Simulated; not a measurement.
# GeO₂+ (doublet): correlated methods under varied settings

Aim: run GeO₂+ (doublet) at one geometry under a spread of methods and options, and see what each costs and gives.

Method: the settings change from run to run; program: unnamed code, Gaussian basis.

21 further runs of the same task are left out: 9 that didn't finish, 12 set aside as unsound or not needed.

### Step 1. The geometry

The geometry is a PBE0/def2-TZVP stationary point (not a proven minimum) of the parent state, kept for this charge and spin. No spin-orbit coupling is included. The filled d shell of Ge may be among the frozen orbitals whatever the setting's name suggests; the logs give the count.

3 atoms, charge 1, spin multiplicity 2.

Atoms are counted from 1 here; the program's logs count them from 0.

Bond lengths: O1–Ge2 1.738 Å, Ge2–O3 1.738 Å. Angles: O1–Ge2–O3 102.2°.

Coordinates:

```xyz
3
GeO2
O     0.0000   -0.7578    1.3519
Ge    0.0000    0.3338    0.0000
O     0.0000   -0.7578   -1.3519
```

### Step 2. HF/STO-3G

in.yaml reads:

```yaml
crystal:
  periodic: [false, false, false]
  atoms:
    - {symbol: O, position_ang: [0.000000, -0.757817, 1.351907]}
    - {symbol: Ge, position_ang: [0.000000, 0.333827, 0.000000]}
    - {symbol: O, position_ang: [0.000000, -0.757817, -1.351907]}
basis:
  gaussian: {orbitals: STO-3G, fitting: {mean_field: def2-universal-jkfit}}
total_charge: 1
magnetization: {spin_polarized: true, initial_magnetization: 1}
hamiltonian: {xc: hf}
accuracy: high
output: {orbitals: {seedname: orbitals}}
```

The run is started by

```sh
> dft run in.yaml --threads 1 --pin off --events-out ev --progress --plain --max-ram 2393MiB
```

Standard output:

```text
Functional definition: HF
  name "HF"
  cite "Fock, Z. Phys. 61, 126 (1930) doi:10.1007/BF01340294"
  parent pbe
  exchange = exact_x
  correlation = 0
420 factors; integrals over basis functions are off by at most 1.6e-2 eV
mean field evaluation 1: about -59826.0226 eV, gradient 3.2e1 eV
mean field evaluation 2: about -59826.8195 eV, gradient 4.3e1 eV
mean field evaluation 4: about -59841.3363 eV, gradient 5.2e0 eV
mean field evaluation 8: about -59842.2041 eV, gradient 2.5e-1 eV
mean field evaluation 16: about -59841.6981 eV, gradient 3.0e0 eV
mean field evaluation 32: about -59842.0462 eV, gradient 1.2e-8 eV
mean field evaluation 64: about -59840.2123 eV, gradient 6.8e0 eV
mean field evaluation 96: about -59838.5847 eV, gradient 1.8e0 eV
mean field evaluation 128: about -59837.0001 eV, gradient 4.1e0 eV
mean field evaluation 160: about -59837.9303 eV, gradient 6.9e0 eV
mean field evaluation 192: about -59838.7838 eV, gradient 1.4e1 eV
mean field -59842.20808619 eV, -2199.1605846621 hartree, gradient 1.4e-8 eV, S^2 1.659075; 6 other end points of the search recorded, 0 dependent functions left out
reference -59842.20808619 eV, -2199.1605846621 hartree; 24, 23 occupied and 4, 5 virtual orbitals, 420 factors
Total energy: -59842.20808619 eV, -2199.1605846621 hartree
```

Run time: 2.7 s. Hardware: 1 thread of Arm Neoverse V1, shared host.

From the report: ⟨S²⟩ of the determinant 1.659 (pure doublet: 0.75). The determinant is far from a pure spin state, so its energy mixes those of several spin states (harmless only where they are near-degenerate, as at dissociation).

### Step 3. HF/cc-pVDZ

in.yaml: that of step 2 with these lines changed.

```diff
@@ -7,3 +7,3 @@
 basis:
-  gaussian: {orbitals: STO-3G, fitting: {mean_field: def2-universal-jkfit}}
+  gaussian: {orbitals: cc-pVDZ, fitting: {mean_field: def2-universal-jkfit}}
 total_charge: 1
@@ -11,3 +11,2 @@
 hamiltonian: {xc: hf}
-accuracy: high
-output: {orbitals: {seedname: orbitals}}
+output: {forces: true, orbitals: {seedname: orbitals}}
```

Same command.

Standard output, cut to the lines that bear on the results:

```text
Functional definition: HF
  name "HF"
  cite "Fock, Z. Phys. 61, 126 (1930) doi:10.1007/BF01340294"
  parent pbe
[...]
420 factors; integrals over basis functions are off by at most 8.8e-2 eV
[...]
mean field -60535.51506206 eV, -2224.6391460850 hartree, gradient 4.1e-6 eV, S^2 1.741151; 11 other end points of the search recorded, 0 dependent functions left out
[...]
reference -60535.51506206 eV, -2224.6391460850 hartree; 24, 23 occupied and 31, 32 virtual orbitals, 420 factors
WARN: the results are in doubt because the forces break the atoms' symmetry
Total energy: -60535.51506206 eV, -2224.6391460850 hartree
Atom 0 at     0.000000    -0.757817     1.351907 Å, force    -0.000000     0.122183     0.472100 eV/Å
Atom 1 at     0.000000     0.333827     0.000000 Å, force     0.000000     0.517736     0.943798 eV/Å
Atom 2 at     0.000000    -0.757817    -1.351907 Å, force    -0.000000    -0.639920    -1.415898 eV/Å
Dipole moment:     0.000000     0.733921    -0.084704 e Å
In doubt: the forces break the atoms' symmetry
```

Wall time 8.5 s (1 thread of Arm Neoverse V1, shared host).

From the report: ⟨S²⟩ of the determinant 1.741 (pure doublet: 0.75). The determinant is far from a pure spin state, so its energy mixes those of several spin states (harmless only where they are near-degenerate, as at dissociation). The program marks this result as in doubt; its last lines say why.

### Step 4. CCSD(T)/cc-pVDZ

in.yaml reads:

```yaml
crystal:
  periodic: [false, false, false]
  atoms:
    - {symbol: O, position_ang: [0.000000, -0.757817, 1.351907]}
    - {symbol: Ge, position_ang: [0.000000, 0.333827, 0.000000]}
    - {symbol: O, position_ang: [0.000000, -0.757817, -1.351907]}
basis:
  gaussian: {orbitals: cc-pVDZ}
total_charge: 1
magnetization: {spin_polarized: true, initial_magnetization: 1}
hamiltonian: {xc: {name: r2SCAN}, pseudopotentials: {relativity: scalar}}
correlation: {method: ccsd_t, electrons: outside_noble_gas, diis_vectors: 1}
scf: {lower_state_search: off}
```

Launched as before.

Standard output, cut to the lines that bear on the results:

```text
Functional definition: r2SCAN
  name "r2SCAN"
  cite "Furness, Kaplan, Ning, Perdew & Sun, J. Phys. Chem. Lett. 11, 8208 (2020) doi:10.1021/acs.jpclett.0c02405"
  cite "Furness, Kaplan, Ning, Perdew & Sun, J. Phys. Chem. Lett. 11, 9248 (2020) doi:10.1021/acs.jpclett.0c03077"
  parent r2scan
[...]
585 factors; integrals over basis functions are off by at most 3.4e-4 eV
[...]
mean field -61063.79854358 eV, -2244.0532059474 hartree, gradient 1.4e-6 eV, S^2 1.322140; 0 other end points of the search recorded, 0 dependent functions left out
16 core orbitals not correlated: weight in the atoms' cores, before any rotation towards them, 0.987 or more for the frozen orbitals, at most 0.012 for the correlated occupied ones
reference -61001.76544053 eV, -2241.7735314578 hartree; 8, 7 occupied and 31, 32 virtual orbitals, 585 factors
second order -11.92923854 eV of doubles, -1.01887405 eV of singles
cycle   1  -10.62683573 eV  change     2.3e0 eV  update   2.5e-1
[...]
cycle  75  -11.93690938 eV  change    1.6e-5 eV  update   9.4e-6
perturbative correction -0.63527173 eV, -0.0233458056 hartree
Total energy: -61014.33762165 eV, -2242.2355505922 hartree
Relativity: scalar
Checks for a lower state left out: stability, starts, cluster_reference, orbital_swaps, neighbouring_geometries, increment
```

Run time: 6 s. Hardware: 1 thread of Arm Neoverse V1, shared host.

From the report: ⟨S²⟩ of the determinant 1.322 (pure doublet: 0.75); correlation -12.5722 eV; T1 0.019; largest double amplitude 0.09. The determinant is far from a pure spin state, so its energy mixes those of several spin states (harmless only where they are near-degenerate, as at dissociation). The orbitals are Kohn-Sham ones, so correlation energy and T1 don't compare with those on Hartree-Fock orbitals.

### Step 5. CISD/cc-pVDZ

in.yaml reads:

```yaml
crystal:
  periodic: [false, false, false]
  atoms:
    - {symbol: O, position_ang: [0.000000, -0.757817, 1.351907]}
    - {symbol: Ge, position_ang: [0.000000, 0.333827, 0.000000]}
    - {symbol: O, position_ang: [0.000000, -0.757817, -1.351907]}
basis:
  gaussian: {orbitals: cc-pVDZ}
total_charge: 1
magnetization: {spin_polarized: false, initial_magnetization: 1}
correlation: {active_space: {ras: {orbitals: [7, 1, 31], electrons: 15, max_holes: 2, max_particles: 2}, fixed_orbitals: true}}
accuracy: high
output: {forces: true}
```

Launched as before.

Standard output, cut to the lines that bear on the results:

```text
Functional definition: HF
  name "HF"
  cite "Fock, Z. Phys. 61, 126 (1930) doi:10.1007/BF01340294"
  parent pbe
[...]
1088 factors; integrals over basis functions are off by at most 4.4e-9 eV
[...]
mean field -60533.13483354 eV, -2224.5516743003 hartree, gradient 2.8e-8 eV, S^2 0.750000; 8 other end points of the search recorded, 0 dependent functions left out
reference -60533.13483354 eV, -2224.5516743003 hartree; 24, 23 occupied and 31, 32 virtual orbitals, 1088 factors
state -60543.66150541 eV, -2224.9385223560 hartree
[...]
WARN: the results are in doubt because the forces break the atoms' symmetry
Total energy: -60543.66150541 eV, -2224.9385223560 hartree
Atom 0 at     0.000000    -0.757817     1.351907 Å, force     0.000000    -0.041787     1.750169 eV/Å
Atom 1 at     0.000000     0.333827     0.000000 Å, force    -0.000000    -2.241005    -2.878790 eV/Å
Atom 2 at     0.000000    -0.757817    -1.351907 Å, force     0.000000     2.282791     1.128621 eV/Å
Dipole moment:     0.000000     0.760412     0.295630 e Å
In doubt: the forces break the atoms' symmetry
```

Run time: 18 s. Hardware: 1 thread of Arm Neoverse V1, shared host.

From the report: 62,427 determinants. The program marks this result as in doubt; its last lines say why.

### Step 6. CASSCF(1,9)/cc-pVDZ

in.yaml: that of step 5 with these lines changed.

```diff
@@ -10,4 +10,3 @@
 magnetization: {spin_polarized: false, initial_magnetization: 1}
-correlation: {active_space: {ras: {orbitals: [7, 1, 31], electrons: 15, max_holes: 2, max_particles: 2}, fixed_orbitals: true}}
-accuracy: high
+correlation: {active_space: {window: {electrons: 1, orbitals: 9}}}
 output: {forces: true}
```

Launched as before.

Standard output, cut to the lines that bear on the results:

```text
Functional definition: HF
  name "HF"
  cite "Fock, Z. Phys. 61, 126 (1930) doi:10.1007/BF01340294"
  parent pbe
[...]
585 factors; integrals over basis functions are off by at most 3.4e-4 eV
[...]
mean field -60533.13440728 eV, -2224.5516586355 hartree, gradient 2.4e-6 eV, S^2 0.750000; 7 other end points of the search recorded, 0 dependent functions left out
reference -60533.13440728 eV, -2224.5516586355 hartree; 24, 23 occupied and 31, 32 virtual orbitals, 585 factors
state -60533.13440728 eV, -2224.5516586355 hartree
[...]
WARN: the results are in doubt because the forces break the atoms' symmetry
Total energy: -60533.13440728 eV, -2224.5516586355 hartree
Atom 0 at     0.000000    -0.757817     1.351907 Å, force     0.000000     0.908711     0.253024 eV/Å
Atom 1 at     0.000000     0.333827     0.000000 Å, force    -0.000000    -1.112136     0.873435 eV/Å
Atom 2 at     0.000000    -0.757817    -1.351907 Å, force     0.000000     0.203425    -1.126460 eV/Å
Dipole moment:    -0.000000     0.678682    -0.157693 e Å
In doubt: the forces break the atoms' symmetry
```

Run time: 15 s. Hardware: 1 thread of Arm Neoverse V1, shared host.

From the report: 9 determinants; active occupations 1.00, 0.00, 0.00, 0.00, 0.00, 0.00, 0.00, 0.00, 0.00. With so small a space the active step adds no correlation: the energy is the mean field's. The program marks this result as in doubt; its last lines say why.

### Step 7. BCCD on ROHF/cc-pVDZ

in.yaml: that of step 6 with these lines changed.

```diff
@@ -10,3 +10,3 @@
 magnetization: {spin_polarized: false, initial_magnetization: 1}
-correlation: {active_space: {window: {electrons: 1, orbitals: 9}}}
-output: {forces: true}
+correlation: {method: bccd, electrons: outside_noble_gas}
+scf: {omitted_lower_state_checks: [cluster_reference]}
```

The command is unchanged.

Standard output, cut to the lines that bear on the results:

```text
Functional definition: HF
  name "HF"
  cite "Fock, Z. Phys. 61, 126 (1930) doi:10.1007/BF01340294"
  parent pbe
[...]
585 factors; integrals over basis functions are off by at most 3.4e-4 eV
[...]
mean field -60533.13440728 eV, -2224.5516586355 hartree, gradient 2.3e-6 eV, S^2 0.750000; 7 other end points of the search recorded, 0 dependent functions left out
16 core orbitals not correlated: weight in the atoms' cores, before any rotation towards them, 0.992 or more for the frozen orbitals, at most 0.008 for the correlated occupied ones
reference -60533.13440728 eV, -2224.5516586355 hartree; 8, 7 occupied and 31, 32 virtual orbitals, 585 factors
second order -11.05039880 eV of doubles, -0.07659920 eV of singles
cycle   1  -11.16191877 eV  change   -5.7e-2 eV  update   2.0e-1
[...]
cycle  31  -12.08936355 eV  change   -1.9e-7 eV  update   1.5e-5
WARN: the results are in doubt because among natural orbitals full CI differs from the method by -0.240 eV
Total energy: -60545.22377083 eV, -2224.9959345515 hartree
In doubt: among natural orbitals full CI differs from the method by -0.240 eV
Checks for a lower state left out: cluster_reference
```

It took 7 s on 1 thread of Arm Neoverse V1, shared host.

From the report: correlation -12.0894 eV; largest double amplitude 0.25. Mind the lines of doubt at the end of the log.

### Step 8. CCSD on ROHF/STO-3G

in.yaml reads:

```yaml
crystal:
  periodic: [false, false, false]
  atoms:
    - {symbol: O, position_ang: [0.000000, -0.757817, 1.351907]}
    - {symbol: Ge, position_ang: [0.000000, 0.333827, 0.000000]}
    - {symbol: O, position_ang: [0.000000, -0.757817, -1.351907]}
basis:
  gaussian: {orbitals: STO-3G, fitting: {mean_field: def2-universal-jkfit}}
total_charge: 1
magnetization: {spin_polarized: false, initial_magnetization: 1}
correlation: {method: ccsd, electrons: outside_noble_gas}
```

The command is unchanged.

Standard output, cut to the lines that bear on the results:

```text
Functional definition: HF
  name "HF"
  cite "Fock, Z. Phys. 61, 126 (1930) doi:10.1007/BF01340294"
  parent pbe
[...]
420 factors; integrals over basis functions are off by at most 1.6e-2 eV
[...]
mean field -59839.84029339 eV, -2199.0735698817 hartree, gradient 2.2e-6 eV, S^2 0.750000; 14 other end points of the search recorded, 0 dependent functions left out
[...]
determinant -59839.84029339 eV, -2199.0735698817 hartree, with singles and doubles -59845.12515611 eV, -2199.2677850042 hartree
determinant -59839.51506505 eV, -2199.0616179605 hartree, with singles and doubles -59844.86661720 eV, -2199.2582838747 hartree
determinant -59838.33454056 eV, -2199.0182344857 hartree, with singles and doubles -59844.47420491 eV, -2199.2438629888 hartree
determinant -59837.33349055 eV, -2198.9814465763 hartree, with singles and doubles -59844.92829253 eV, -2199.2605504010 hartree
[...]
determinant -59837.71754831 eV, -2198.9955604385 hartree, with singles and doubles -59845.19851040 eV, -2199.2704807246 hartree
determinant -59837.71754831 eV, -2198.9955604385 hartree, with singles and doubles -59845.22951115 eV, -2199.2716199813 hartree
unrestricted determinant -59842.20808629 eV, -2199.1605846657 hartree, S^2 1.6591
16 core orbitals not correlated, not the lowest: weight in the atoms' cores, before any rotation towards them, 0.958 or more for the frozen orbitals, at most 0.023 for the correlated occupied ones
reference -59839.84029339 eV, -2199.0735698817 hartree; 8, 7 occupied and 4, 5 virtual orbitals, 420 factors
second order -3.51250911 eV of doubles, -0.01726763 eV of singles
cycle   1  -3.73437297 eV  change   -4.6e-1 eV  update   1.8e-1
[...]
cycle  39  -5.46350608 eV  change    8.4e-6 eV  update   3.4e-6
WARN: the results are in doubt because among natural orbitals full CI differs from the method by -0.258 eV
Total energy: -59845.30379947 eV, -2199.2743500267 hartree
In doubt: among natural orbitals full CI differs from the method by -0.258 eV
```

It took 8.5 s on 1 thread of Arm Neoverse V1, shared host.

From the report: correlation -5.4635 eV; T1 0.119; largest double amplitude 0.36. The program marks this result as in doubt; its last lines say why.

### Step 9. BCCD(T) on ROHF/STO-3G

in.yaml reads:

```yaml
crystal:
  periodic: [false, false, false]
  atoms:
    - {symbol: O, position_ang: [0.000000, -0.757817, 1.351907]}
    - {symbol: Ge, position_ang: [0.000000, 0.333827, 0.000000]}
    - {symbol: O, position_ang: [0.000000, -0.757817, -1.351907]}
basis:
  gaussian: {orbitals: STO-3G, point_charges: [{charge: -1.00, position_ang: [3.196, 0.798, 0.119]}]}
total_charge: 1
magnetization: {spin_polarized: false, initial_magnetization: 1}
correlation: {method: bccd_t, electrons: outside_noble_gas, diis_vectors: 2}
```

The command is unchanged.

Standard output, cut to the lines that bear on the results:

```text
Functional definition: HF
  name "HF"
  cite "Fock, Z. Phys. 61, 126 (1930) doi:10.1007/BF01340294"
  parent pbe
[...]
326 factors; integrals over basis functions are off by at most 2.5e-5 eV
[...]
mean field -59844.57956051 eV, -2199.2477347357 hartree, gradient 2.5e-6 eV, S^2 0.750000; 13 other end points of the search recorded, 0 dependent functions left out
[...]
determinant -59844.57956051 eV, -2199.2477347357 hartree, with singles and doubles -59849.73385851 eV, -2199.4371516936 hartree
determinant -59844.57074012 eV, -2199.2474105926 hartree, with singles and doubles -59849.72928611 eV, -2199.4369836611 hartree
determinant -59844.36146342 eV, -2199.2397198156 hartree, with singles and doubles -59849.50106549 eV, -2199.4285967079 hartree
determinant -59844.34328196 eV, -2199.2390516593 hartree, with singles and doubles -59849.49277549 eV, -2199.4282920561 hartree
[...]
determinant -59842.49463615 eV, -2199.1711151789 hartree, with singles and doubles -59849.82655583 eV, -2199.4405582574 hartree
determinant -59842.49463615 eV, -2199.1711151789 hartree, with singles and doubles -59849.85284611 eV, -2199.4415244073 hartree
unrestricted determinant -59847.00028238 eV, -2199.3366946238 hartree, S^2 1.6548
16 core orbitals not correlated, not the lowest: weight in the atoms' cores, before any rotation towards them, 0.960 or more for the frozen orbitals, at most 0.022 for the correlated occupied ones
reference -59844.57956051 eV, -2199.2477347357 hartree; 8, 7 occupied and 4, 5 virtual orbitals, 326 factors
second order -3.47640762 eV of doubles, -0.01706064 eV of singles
cycle   1  -4.61884549 eV  change    7.1e-1 eV  update   1.9e-1
[...]
cycle  74  -5.23677585 eV  change   -1.1e-6 eV  update   7.5e-6
perturbative correction -0.47740266 eV, -0.0175442243 hartree
WARN: the results are in doubt because among natural orbitals full CI differs from the method by -0.091 eV
Total energy: -59850.29373903 eV, -2199.4577269230 hartree
In doubt: among natural orbitals full CI differs from the method by -0.091 eV
```

Run time: 7.5 s. Hardware: 1 thread of Arm Neoverse V1, shared host.

From the report: correlation -5.7142 eV; largest double amplitude 0.15. The program marks this result as in doubt; its last lines say why.

### Step 10. CCSDT(Q) on UHF/STO-3G

in.yaml reads:

```yaml
crystal:
  periodic: [false, false, false]
  atoms:
    - {symbol: O, position_ang: [0.000000, -0.757817, 1.351907]}
    - {symbol: Ge, position_ang: [0.000000, 0.333827, 0.000000]}
    - {symbol: O, position_ang: [0.000000, -0.757817, -1.351907]}
basis:
  gaussian: {orbitals: STO-3G, point_charges: [{charge: -1.00, position_ang: [4.717, 0.334, 0.365]}]}
total_charge: 1
magnetization: {spin_polarized: true, initial_magnetization: 1}
correlation: {method: ccsdt_q, electrons: outside_noble_gas}
output: {forces: true}
```

The command is unchanged.

Standard output, cut to the lines that bear on the results:

```text
Functional definition: HF
  name "HF"
  cite "Fock, Z. Phys. 61, 126 (1930) doi:10.1007/BF01340294"
  parent pbe
[...]
408 factors; integrals over basis functions are off by at most 5.2e-8 eV
[...]
mean field -59845.32679266 eV, -2199.2751950108 hartree, gradient 3.2e-6 eV, S^2 1.657504; 17 other end points of the search recorded, 0 dependent functions left out
determinant -59845.32679266 eV, -2199.2751950108 hartree, with singles and doubles -59848.32085776 eV, -2199.3852248739 hartree
determinant -59845.26892695 eV, -2199.2730684852 hartree, with singles and doubles -59847.94955320 eV, -2199.3715796831 hartree
determinant -59845.26138058 eV, -2199.2727911613 hartree, with singles and doubles -59847.94049069 eV, -2199.3712466418 hartree
determinant -59844.03124895 eV, -2199.2275846575 hartree, with singles and doubles -59846.43611009 eV, -2199.3159616745 hartree
[...]
16 core orbitals not correlated, not the lowest: weight in the atoms' cores, before any rotation towards them, 0.952 or more for the frozen orbitals, at most 0.026 for the correlated occupied ones
reference -59845.32679266 eV, -2199.2751950108 hartree; 8, 7 occupied and 4, 5 virtual orbitals, 408 factors
second order -2.10092838 eV of doubles, -0.00000000 eV of singles
cycle   1  -2.28211736 eV  change   -1.8e-1 eV  update   1.5e-1
[...]
cycle   9  -3.64002758 eV  change    1.3e-7 eV  update   1.9e-7
perturbative correction -0.11559943 eV, -0.0042482008 hartree
[...]
Total energy: -59849.08241967 eV, -2199.4132117577 hartree
Atom 0 at     0.000000    -0.757817     1.351907 Å, force     0.015281     0.892507     0.000046 eV/Å
Atom 1 at     0.000000     0.333827     0.000000 Å, force     0.630478    -1.812309     0.006194 eV/Å
Atom 2 at     0.000000    -0.757817    -1.351907 Å, force     0.015229     0.926887     0.044892 eV/Å
Dipole moment:     0.063921     0.296411     0.011156 e Å
```

It took 28 s on 1 thread of Arm Neoverse V1, shared host; peak memory 0.28 GiB.

From the report: ⟨S²⟩ of the determinant 1.658 (pure doublet: 0.75); correlation -3.7556 eV; T1 0.086; largest double amplitude 0.26. The determinant is far from a pure spin state, so its energy mixes those of several spin states (harmless only where they are near-degenerate, as at dissociation).

### Step 11. The runs in one table

 † marks a result that the program doubts.

| level | correlated | functions | energy (eV) | time |
| --- | --- | --- | --- | --- |
| HF/STO-3G |  | 28 | -59842.2081 | 2.7 s |
| HF/cc-pVDZ † |  | 55 | -60535.5151 | 8.5 s |
| CCSD(T)/cc-pVDZ (on r2SCAN orbitals, relativity set) | outside noble gas | 55 | -61014.3376 | 6 s |
| CISD/cc-pVDZ † | outside noble gas | 55 | -60543.6615 | 18 s |
| CASSCF(1,9)/cc-pVDZ † |  | 55 | -60533.1344 | 15 s |
| BCCD on ROHF/cc-pVDZ † | outside noble gas | 55 | -60545.2238 | 7 s |
| CCSD on ROHF/STO-3G † | outside noble gas | 28 | -59845.3038 | 8.5 s |
| BCCD(T) on ROHF/STO-3G (beside a point charge) † | outside noble gas | 28 | -59850.2937 | 7.5 s |
| CCSDT(Q) on UHF/STO-3G (beside a point charge) | outside noble gas | 28 | -59849.0824 | 28 s |

### Step 12. Summary of results

| quantity | value |
| --- | --- |
| runs | 9 |
| quickest | HF/STO-3G, 2.7 s |
| slowest | CCSDT(Q) on UHF/STO-3G (beside a point charge), 28 s |

What this shows: Total energies in different bases, with other cores or another treatment of relativity can't be set against each other. CCSDT(Q) on UHF/STO-3G (beside a point charge) took 10 times as long as HF/STO-3G; the jobs differ in more than the method.
